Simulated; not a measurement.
# Al2Ru: a line through a two-coordinate scan

Aim: follow the energy of Al2Ru (I4/mmm, No. 139; 3 atoms in the cell) along one coordinate, total spin moment of the cell, held fixed, with the other held at volume per atom = 13.37 Å³.

Program: an electronic-structure code. Level of theory: DFT LDA, scalar-relativistic, plane waves, PAW. These are calculated values, not measurements.

28 further runs of the same task are left out: 28 set aside as unsound or not needed.

## 1. The starting structure

Symmetry: I4/mmm, No. 139, tetragonal system. The conventional cell has a = 3.099 Å, b = 3.099 Å, c = 8.351 Å, α = 90.00°, β = 90.00°, γ = 90.00°. Al (site symmetry 4mm) is surrounded by 5 Ru at 2.56 to 2.85 Å and 5 Al at 2.66 to 2.67 Å. Around Ru (site symmetry 4/mmm) lie 10 Al at 2.56 to 2.85 Å.

As a file:

```xyz
3
Lattice="-1.5495 1.5495 4.1753 1.5495 -1.5495 4.1753 1.5495 1.5495 -4.1753" Properties=species:S:1:pos:R:3 pbc="T T T"
Al    0.0000    0.0000    5.5038
Al    0.0000    0.0000    2.8468
Ru    0.0000    0.0000    0.0000
```

It goes back to an entry of the Materials Project, which need not be the stable form.

It is the result of an earlier relaxation at this level (volume 13.37 Å³/atom; gap on the mesh: none (metal)).

## 2. The scan

The energy is mapped over volume and a fixed ferromagnetic moment.

- volume per atom: 7 values from 10.02 to 16.71 Å³
- total spin moment of the cell, held fixed: 9 values from 0.000 to 1.500 μB

Nothing else is relaxed (shape and fractional coordinates fixed). Points are written as (first, second).

## 3. Point (13.37 Å³, 0.000 μB)

input.yaml

```yaml
crystal:
  lattice:
    - [-1.5494602062, 1.5494602062, 4.1753146703]
    - [1.5494602062, -1.5494602062, 4.1753146703]
    - [1.5494602062, 1.5494602062, -4.1753146703]
  atoms:
    - { symbol: Al, position: [0.6590860915, 0.6590860915, 0.0] }
    - { symbol: Al, position: [0.3409139085, 0.3409139085, 0.0] }
    - { symbol: Ru, position: [0.0, 0.0, 0.0] }
basis:
  ecutwfc: 420
kpoints:
  mp_grid: { grid: [20, 20, 20] }
hamiltonian:
  xc: lda
  pseudopotentials: { kind: paw, paw: { folder: soft_1 } }
scf:
  occupations: { method: gaussian, width: 0.15 }
  lower_state_search: "off"
output:
  forces: true
  stress: true
  eigenvalues: true
```

On the command line:

```
$ dft run input.yaml --threads 4 --pin off --max-ram 8192MiB --backend cpu --events-out ev --progress --plain --runs-dir out
```

Output, cut to the lines that bear on the results:

```text
Warning: <dir> the record states the generating functional pbe (its physics header spells it `PBE`), which answers neither for hamiltonian.xc's functional nor for the lda family's — results may be inconsistent (PPs are generated against a specific XC)
[...]
Warning: RAYON_NUM_THREADS=4 ignored (pool sized by the plan → 4); use --threads N
[...]
Pseudopotentials: kind: paw
Pseudopotential: Al, paw, valence charge 3, recommended cutoff 420 eV (normal), <dir>
Pseudopotential: Ru, paw, valence charge 16, recommended cutoff 420 eV (normal), <dir>
Functional definition: SPW92
[...]
Crystal: 3 atoms, lattice volume = 40.097 Å³
Basis set: ecut = 420 eV, 793 PW (Γ), FFT grids on a1+a3, a2+a3, a3
Bands: 15, of which v1, the nominal top of the filled ones, is band 11 counted from 1 (10 counted from 0)
Symmetry: 16 space group operations
Space group: I4/mmm (ITA 139), of the structure as read, at distance tolerance 3.4e-5 Å
k-points: 641 of 8000
[...]
SCF iter   1: F=—  HF=-6787.902400 eV  |F-HF|=—  |Δ(HF+E_count)|=         —  Δρ=1.26e-1  dr2=8.54e0  ethr=3.10e-3  ⟨swp⟩=5.2  Hψ=49227  notcnv=0
[...]
SCF iter   7: F=-6786.112881 eV  HF=-6786.112881 eV  |F-HF|=1.95e-9  |Δ(HF+E_count)|=   3.18e-7  Δρ=4.29e-6  dr2=3.48e-9  ethr=4.55e-10  ⟨swp⟩=3.0  Hψ=37640  notcnv=0
the search or the solves at the SCF's close seem to have found levels that the self-consistency loop had missed (the run counts 1). By its estimate they hold under 1e-12 electrons; where the run keeps them, the occupations were computed again with them
[...]
SCF converged after 7 iterations
Free energy (F): -6786.112881 eV
[...]
E sigma→0 (E₀):  -6786.111317 eV
Entropy (-TS):   -0.003127 eV (-1.042 meV/atom)
Fermi energy:    14.192624 eV
[...]
--- Forces (eV/Å), atoms counted from 1 ---
  atom   1  Al    -0.00000000     0.00000000    -0.00396666
  atom   2  Al     0.00000000     0.00000000     0.00396666
  atom   3  Ru    -0.00000000     0.00000000     0.00000000
[...]
--- Stress (GPa, compression-positive) ---
       -0.003526       0.000000       0.000000
        0.000000      -0.003526      -0.000000
        0.000000      -0.000000      -0.035995
  P = ⅓ Tr σ = -0.0143 GPa (-0.143 kbar)
--- Band table (eV; the first three rows and the last of 641) ---
  k-point 0: bands = ["-58.2623", "-28.3367", "-28.3367", "-28.2658", "3.1484", "8.6560", "10.2412", "12.1496", "12.1496", "12.2673", "13.2181", "16.7163", "18.8877", "20.3410", "20.3410"]
[...]
```

It took 4.4 s on 4 threads of Intel Xeon Platinum 8488C (Sapphire Rapids), shared host; peak memory 0.66 GiB.

## 4. The run at (13.37 Å³, 0.188 μB)

Edit input.yaml of step 3 so:

```diff
@@ -8,3 +8,3 @@
     - { symbol: Al, position: [0.3409139085, 0.3409139085, 0.0] }
-    - { symbol: Ru, position: [0.0, 0.0, 0.0] }
+    - { symbol: Ru, position: [0.0, 0.0, 0.0], spin: 0.188 }
 basis:
@@ -23 +23,6 @@
   eigenvalues: true
+  populations: true
+magnetization:
+  spin_polarized: true
+  initial_magnetization: 0.1875
+  spin_locking: { lock_magnetization: hard }
```

On the command line:

```
$ dft run input.yaml --threads 4 --pin off --max-ram 8192MiB --backend cpu --events-out ev --progress --plain --runs-dir out
```

Output, cut to the lines that bear on the results:

```text
[...]
SCF converged after 10 iterations
Stability checked in part: among states of this total moment the steps that led to this state did not find it unstable. No probe was made; neither looks for a lower state of another moment (fixed_total_moment; see scf.lower_state_search)
Magnetization: 0.1875 μB (11.0937 up, 10.9062 down)
Absolute magnetization: 0.1875 μB (∫|ρ↑−ρ↓|, with the PAW one-centre terms)
Spin contamination: 0.0000 ħ² per cell (⟨S²⟩ above its minimum at these occupations)
Per-site moments (μB) at R_I (Å): [(0.019995214051196027, 1.057037483838379), (0.019995214051196086, 1.0570374838383791), (0.08351091290627907, 1.057037483838379)]
Free energy (F): -6786.070202 eV
[...]
E sigma→0 (E₀):  -6786.064883 eV
Entropy (-TS):   -0.010640 eV (-3.547 meV/atom)
Fermi energy:    14.096845 (↑ 14.468947, ↓ 13.724743) eV
[...]
--- Forces (eV/Å), atoms counted from 1 ---
  atom   1  Al    -0.00000000    -0.00000000    -0.08502712
  atom   2  Al     0.00000000    -0.00000000     0.08502712
  atom   3  Ru    -0.00000000     0.00000000     0.00000000
[...]
--- Stress (GPa, compression-positive) ---
        0.641059       0.000000       0.000000
        0.000000       0.641059      -0.000000
        0.000000      -0.000000      -0.636931
  P = ⅓ Tr σ = 0.2151 GPa (2.151 kbar)
--- Band table (eV; the first three rows and the last of 1282) ---
  k-point 0 ↑: bands = ["-58.2122", "-28.2827", "-28.2827", "-28.2398", "3.1142", "8.6506", "10.2701", "12.1579", "12.1579", "12.2437", "13.2682", "16.7065", "18.8450", "20.3431", "20.3431", "20.4840"]
[...]
--- Löwdin populations: 3 sites ---
  site symbol       q [e]    m [muB]
     0     Al      2.9478     0.0483
     1     Al      2.9478     0.0483
     2     Ru     15.9619     0.0860
  spilling = 0.006477 (of n_electrons = 22.000000)
```

Wall time 11 s (4 threads of Intel Xeon Platinum 8488C (Sapphire Rapids), shared host); peak memory 0.89 GiB.

## 5. Point (13.37 Å³, 0.375 μB)

Edit input.yaml of step 4 so:

```diff
@@ -8,3 +8,3 @@
     - { symbol: Al, position: [0.3409139085, 0.3409139085, 0.0] }
-    - { symbol: Ru, position: [0.0, 0.0, 0.0], spin: 0.188 }
+    - { symbol: Ru, position: [0.0, 0.0, 0.0], spin: 0.375 }
 basis:
@@ -26,3 +26,3 @@
   spin_polarized: true
-  initial_magnetization: 0.1875
+  initial_magnetization: 0.375
   spin_locking: { lock_magnetization: hard }
```

On the command line:

```
$ dft run input.yaml --threads 4 --pin off --max-ram 8192MiB --backend cpu --events-out ev --progress --plain --runs-dir out
```

Output, cut to the lines that bear on the results:

```text
Warning: <dir> the record states the generating functional pbe (its physics header spells it `PBE`), which answers neither for hamiltonian.xc's functional nor for the lda family's — results may be inconsistent (PPs are generated against a specific XC)
[...]
Warning: output.stress: scf.convergence.dr2_threshold = 1e-7 eV (the SCF's general default) is looser than the 3e-10 eV advised for a printed stress (1e-10 eV for each atom of the cell: 3). What an SCF threshold leaves in a stress goes as its square root, and in the free energy as the [...]
Warning: RAYON_NUM_THREADS=4 ignored (pool sized by the plan → 4); use --threads N
[...]
[... 4 set-up lines as earlier in the session ...]
[...]
Crystal: 3 atoms, lattice volume = 40.097 Å³
Basis set: ecut = 420 eV, 793 PW (Γ), FFT grids on a1+a3, a2+a3, a3
Bands: 16, of which v1, the nominal top of the filled ones, is band 11 counted from 1 (10 counted from 0)
[... 1 set-up line as earlier in the session ...]
[...]
Spin contamination: 0.0002 ħ² per cell (⟨S²⟩ above its minimum at these occupations)
Per-site moments (μB) at R_I (Å): [(0.03833033386322947, 1.057037483838379), (0.03833033386322959, 1.0570374838383791), (0.17518624348752088, 1.057037483838379)]
Free energy (F): -6785.983653 eV
[...]
E sigma→0 (E₀):  -6785.976659 eV
Entropy (-TS):   -0.013988 eV (-4.663 meV/atom)
Fermi energy:    14.084472 (↑ 14.625839, ↓ 13.543104) eV
[...]
--- Forces (eV/Å), atoms counted from 1 ---
  atom   1  Al    -0.00000000     0.00000000    -0.16248653
  atom   2  Al     0.00000000    -0.00000000     0.16248653
  atom   3  Ru    -0.00000000     0.00000000     0.00000000
[...]
--- Stress (GPa, compression-positive) ---
        1.491338       0.000000      -0.000000
        0.000000       1.491338      -0.000000
       -0.000000      -0.000000      -1.098103
  P = ⅓ Tr σ = 0.6282 GPa (6.282 kbar)
--- Band table (eV; the first three rows and the last of 1282) ---
  k-point 0 ↑: bands = ["-58.1582", "-28.2245", "-28.2245", "-28.2126", "3.0815", "8.6468", "10.3024", "12.1668", "12.1668", "12.2214", "13.3194", "16.6988", "18.8046", "20.3450", "20.3450", "20.4378"]
[...]
--- Löwdin populations: 3 sites ---
  site symbol       q [e]    m [muB]
     0     Al      2.9393     0.0923
     1     Al      2.9393     0.0923
     2     Ru     15.9788     0.1816
  spilling = 0.006479 (of n_electrons = 22.000000)
```

Wall time 11 s (4 threads of Intel Xeon Platinum 8488C (Sapphire Rapids), shared host); peak memory 0.89 GiB.

## 6. The run at (13.37 Å³, 0.562 μB)

Edit input.yaml of step 5 so:

```diff
@@ -8,3 +8,3 @@
     - { symbol: Al, position: [0.3409139085, 0.3409139085, 0.0] }
-    - { symbol: Ru, position: [0.0, 0.0, 0.0], spin: 0.375 }
+    - { symbol: Ru, position: [0.0, 0.0, 0.0], spin: 0.562 }
 basis:
@@ -26,3 +26,3 @@
   spin_polarized: true
-  initial_magnetization: 0.375
+  initial_magnetization: 0.5625
   spin_locking: { lock_magnetization: hard }
```

On the command line:

```
$ dft run input.yaml --threads 4 --pin off --max-ram 8192MiB --backend cpu --events-out ev --progress --plain --runs-dir out
```

Output, cut to the lines that bear on the results:

```text
Warning: <dir> the record states the generating functional pbe (its physics header spells it `PBE`), which answers neither for hamiltonian.xc's functional nor for the lda family's — results may be inconsistent (PPs are generated against a specific XC)
[...]
Warning: output.stress: scf.convergence.dr2_threshold = 1e-7 eV (the SCF's general default) is looser than the 3e-10 eV advised for a printed stress (1e-10 eV for each atom of the cell: 3). What an SCF threshold leaves in a stress goes as its square root, and in the free energy as the [...]
Warning: RAYON_NUM_THREADS=4 ignored (pool sized by the plan → 4); use --threads N
[...]
[... 4 set-up lines as earlier in the session ...]
[...]
Crystal: 3 atoms, lattice volume = 40.097 Å³
Basis set: ecut = 420 eV, 793 PW (Γ), FFT grids on a1+a3, a2+a3, a3
Bands: 16, of which v1, the nominal top of the filled ones, is band 11 counted from 1 (10 counted from 0)
[... 1 set-up line as earlier in the session ...]
[...]
Spin contamination: 0.0003 ħ² per cell (⟨S²⟩ above its minimum at these occupations)
Per-site moments (μB) at R_I (Å): [(0.052922297716007566, 1.057037483838379), (0.05292229771600757, 1.0570374838383791), (0.28283618196949545, 1.057037483838379)]
Free energy (F): -6785.869826 eV
[...]
E sigma→0 (E₀):  -6785.861831 eV
Entropy (-TS):   -0.015990 eV (-5.330 meV/atom)
Fermi energy:    14.086851 (↑ 14.754022, ↓ 13.419681) eV
[...]
--- Forces (eV/Å), atoms counted from 1 ---
  atom   1  Al    -0.00000000     0.00000000    -0.20431909
  atom   2  Al     0.00000000     0.00000000     0.20431909
  atom   3  Ru    -0.00000000     0.00000000     0.00000000
[...]
--- Stress (GPa, compression-positive) ---
        2.432190       0.000000      -0.000000
        0.000000       2.432190      -0.000000
       -0.000000      -0.000000      -1.149471
  P = ⅓ Tr σ = 1.2383 GPa (12.383 kbar)
--- Band table (eV; the first three rows and the last of 1282) ---
  k-point 0 ↑: bands = ["-58.1306", "-28.2002", "-28.1975", "-28.1975", "3.0548", "8.6382", "10.3156", "12.1635", "12.1635", "12.2023", "13.3371", "16.6866", "18.7741", "20.3407", "20.3407", "20.4016"]
[...]
--- Löwdin populations: 3 sites ---
  site symbol       q [e]    m [muB]
     0     Al      2.9344     0.1275
     1     Al      2.9344     0.1275
     2     Ru     15.9884     0.2959
  spilling = 0.006489 (of n_electrons = 22.000000)
```

Run time: 10 s. Hardware: 4 threads of Intel Xeon Platinum 8488C (Sapphire Rapids), shared host; peak memory 0.89 GiB.

## 7. Point (13.37 Å³, 0.750 μB)

Edit input.yaml of step 6 so:

```diff
@@ -8,3 +8,3 @@
     - { symbol: Al, position: [0.3409139085, 0.3409139085, 0.0] }
-    - { symbol: Ru, position: [0.0, 0.0, 0.0], spin: 0.562 }
+    - { symbol: Ru, position: [0.0, 0.0, 0.0], spin: 0.75 }
 basis:
@@ -26,3 +26,3 @@
   spin_polarized: true
-  initial_magnetization: 0.5625
+  initial_magnetization: 0.75
   spin_locking: { lock_magnetization: hard }
```

On the command line:

```
$ dft run input.yaml --threads 4 --pin off --max-ram 8192MiB --backend cpu --events-out ev --progress --plain --runs-dir out
```

Output, cut to the lines that bear on the results:

```text
[...]
SCF converged after 9 iterations
Stability checked in part: among states of this total moment the steps that led to this state did not find it unstable. No probe was made; neither looks for a lower state of another moment (fixed_total_moment; see scf.lower_state_search)
Magnetization: 0.7500 μB (11.3750 up, 10.6250 down)
Absolute magnetization: 0.7500 μB (∫|ρ↑−ρ↓|, with the PAW one-centre terms)
Spin contamination: 0.0005 ħ² per cell (⟨S²⟩ above its minimum at these occupations)
Per-site moments (μB) at R_I (Å): [(0.06464841227846467, 1.057037483838379), (0.06464841227846477, 1.0570374838383791), (0.4026681993636401, 1.057037483838379)]
Free energy (F): -6785.734916 eV
[...]
E sigma→0 (E₀):  -6785.726307 eV
Entropy (-TS):   -0.017219 eV (-5.740 meV/atom)
Fermi energy:    14.098853 (↑ 14.868480, ↓ 13.329227) eV
[...]
--- Forces (eV/Å), atoms counted from 1 ---
  atom   1  Al    -0.00000000     0.00000000    -0.22496217
  atom   2  Al     0.00000000     0.00000000     0.22496217
  atom   3  Ru    -0.00000000     0.00000000     0.00000000
[...]
--- Stress (GPa, compression-positive) ---
        3.504010       0.000000      -0.000000
        0.000000       3.504010      -0.000000
       -0.000000       0.000000      -0.901443
  P = ⅓ Tr σ = 2.0355 GPa (20.355 kbar)
--- Band table (eV; the first three rows and the last of 1282) ---
  k-point 0 ↑: bands = ["-58.1230", "-28.2005", "-28.1933", "-28.1933", "3.0327", "8.6260", "10.3155", "12.1505", "12.1505", "12.1856", "13.3307", "16.6704", "18.7508", "20.3324", "20.3324", "20.3724"]
[...]
--- Löwdin populations: 3 sites ---
  site symbol       q [e]    m [muB]
     0     Al      2.9326     0.1560
     1     Al      2.9326     0.1560
     2     Ru     15.9918     0.4242
  spilling = 0.006499 (of n_electrons = 22.000000)
```

Run time: 11 s. Hardware: 4 threads of Intel Xeon Platinum 8488C (Sapphire Rapids), shared host; peak memory 0.89 GiB.

## 8. Grid point (13.37 Å³, 0.938 μB)

Edit input.yaml of step 7 so:

```diff
@@ -8,3 +8,3 @@
     - { symbol: Al, position: [0.3409139085, 0.3409139085, 0.0] }
-    - { symbol: Ru, position: [0.0, 0.0, 0.0], spin: 0.75 }
+    - { symbol: Ru, position: [0.0, 0.0, 0.0], spin: 0.938 }
 basis:
@@ -26,3 +26,3 @@
   spin_polarized: true
-  initial_magnetization: 0.75
+  initial_magnetization: 0.9375
   spin_locking: { lock_magnetization: hard }
```

On the command line:

```
$ dft run input.yaml --threads 4 --pin off --max-ram 8192MiB --backend cpu --events-out ev --progress --plain --runs-dir out
```

Output, cut to the lines that bear on the results:

```text
[...]
SCF converged after 9 iterations
Stability checked in part: among states of this total moment the steps that led to this state did not find it unstable. No probe was made; neither looks for a lower state of another moment (fixed_total_moment; see scf.lower_state_search)
an eigenvalue changed by more than its tolerance at an iteration that met the thresholds in force, so the SCF went on 1 time: the last check found none over its tolerance
Magnetization: 0.9375 μB (11.4687 up, 10.5313 down)
Absolute magnetization: 0.9375 μB (∫|ρ↑−ρ↓|, with the PAW one-centre terms)
Spin contamination: 0.0008 ħ² per cell (⟨S²⟩ above its minimum at these occupations)
Per-site moments (μB) at R_I (Å): [(0.07592928858709966, 1.057037483838379), (0.07592928858709966, 1.0570374838383791), (0.5247133697572612, 1.057037483838379)]
Free energy (F): -6785.581460 eV
[...]
E sigma→0 (E₀):  -6785.572648 eV
Entropy (-TS):   -0.017624 eV (-5.875 meV/atom)
Fermi energy:    14.128906 (↑ 14.996870, ↓ 13.260941) eV
[...]
--- Forces (eV/Å), atoms counted from 1 ---
  atom   1  Al    -0.00000000     0.00000000    -0.23705428
  atom   2  Al     0.00000000    -0.00000000     0.23705428
  atom   3  Ru    -0.00000000     0.00000000     0.00000000
[...]
--- Stress (GPa, compression-positive) ---
        4.715604       0.000000      -0.000000
        0.000000       4.715604       0.000000
       -0.000000       0.000000      -0.501909
  P = ⅓ Tr σ = 2.9764 GPa (29.764 kbar)
--- Band table (eV; the first three rows and the last of 1282) ---
  k-point 0 ↑: bands = ["-58.1277", "-28.2157", "-28.1994", "-28.1994", "3.0122", "8.6117", "10.3096", "12.1283", "12.1283", "12.1686", "13.3171", "16.6491", "18.7302", "20.3231", "20.3231", "20.3446"]
[...]
--- Löwdin populations: 3 sites ---
  site symbol       q [e]    m [muB]
     0     Al      2.9334     0.1831
     1     Al      2.9334     0.1831
     2     Ru     15.9901     0.5555
  spilling = 0.006505 (of n_electrons = 22.000000)
```

Wall time 11 s (4 threads of Intel Xeon Platinum 8488C (Sapphire Rapids), shared host); peak memory 0.86 GiB.

## 9. Grid point (13.37 Å³, 1.125 μB)

Edit input.yaml of step 8 so:

```diff
@@ -8,3 +8,3 @@
     - { symbol: Al, position: [0.3409139085, 0.3409139085, 0.0] }
-    - { symbol: Ru, position: [0.0, 0.0, 0.0], spin: 0.938 }
+    - { symbol: Ru, position: [0.0, 0.0, 0.0], spin: 1.125 }
 basis:
@@ -26,3 +26,3 @@
   spin_polarized: true
-  initial_magnetization: 0.9375
+  initial_magnetization: 1.125
   spin_locking: { lock_magnetization: hard }
```

On the command line:

```
$ dft run input.yaml --threads 4 --pin off --max-ram 8192MiB --backend cpu --events-out ev --progress --plain --runs-dir out
```

Output, cut to the lines that bear on the results:

```text
Warning: <dir> the record states the generating functional pbe (its physics header spells it `PBE`), which answers neither for hamiltonian.xc's functional nor for the lda family's — results may be inconsistent (PPs are generated against a specific XC)
[...]
Warning: output.stress: scf.convergence.dr2_threshold = 1e-7 eV (the SCF's general default) is looser than the 3e-10 eV advised for a printed stress (1e-10 eV for each atom of the cell: 3). What an SCF threshold leaves in a stress goes as its square root, and in the free energy as the [...]
Warning: RAYON_NUM_THREADS=4 ignored (pool sized by the plan → 4); use --threads N
[...]
[... 4 set-up lines as earlier in the session ...]
[...]
Crystal: 3 atoms, lattice volume = 40.097 Å³
Basis set: ecut = 420 eV, 793 PW (Γ), FFT grids on a1+a3, a2+a3, a3
Bands: 16, of which v1, the nominal top of the filled ones, is band 11 counted from 1 (10 counted from 0)
[... 1 set-up line as earlier in the session ...]
[...]
Spin contamination: 0.0011 ħ² per cell (⟨S²⟩ above its minimum at these occupations)
Per-site moments (μB) at R_I (Å): [(0.08773761183247666, 1.057037483838379), (0.08773761183247662, 1.0570374838383791), (0.6454099925684432, 1.057037483838379)]
Free energy (F): -6785.408623 eV
[...]
E sigma→0 (E₀):  -6785.398936 eV
Entropy (-TS):   -0.019375 eV (-6.458 meV/atom)
Fermi energy:    14.193578 (↑ 15.173352, ↓ 13.213803) eV
[...]
--- Forces (eV/Å), atoms counted from 1 ---
  atom   1  Al    -0.00000000     0.00000000    -0.23262175
  atom   2  Al     0.00000000     0.00000000     0.23262175
  atom   3  Ru    -0.00000000     0.00000000     0.00000000
[...]
--- Stress (GPa, compression-positive) ---
        5.996486       0.000000      -0.000000
        0.000000       5.996486       0.000000
       -0.000000      -0.000000       0.155663
  P = ⅓ Tr σ = 4.0495 GPa (40.495 kbar)
--- Band table (eV; the first three rows and the last of 1282) ---
  k-point 0 ↑: bands = ["-58.1516", "-28.2542", "-28.2215", "-28.2215", "2.9933", "8.5934", "10.2942", "12.0919", "12.0919", "12.1507", "13.2929", "16.6195", "18.7124", "20.3118", "20.3118", "20.3176"]
[...]
--- Löwdin populations: 3 sites ---
  site symbol       q [e]    m [muB]
     0     Al      2.9378     0.2107
     1     Al      2.9378     0.2107
     2     Ru     15.9813     0.6855
  spilling = 0.006506 (of n_electrons = 22.000000)
```

Wall time 11 s (4 threads of Intel Xeon Platinum 8488C (Sapphire Rapids), shared host); peak memory 0.86 GiB.

(Continued in part 2 of 2.)
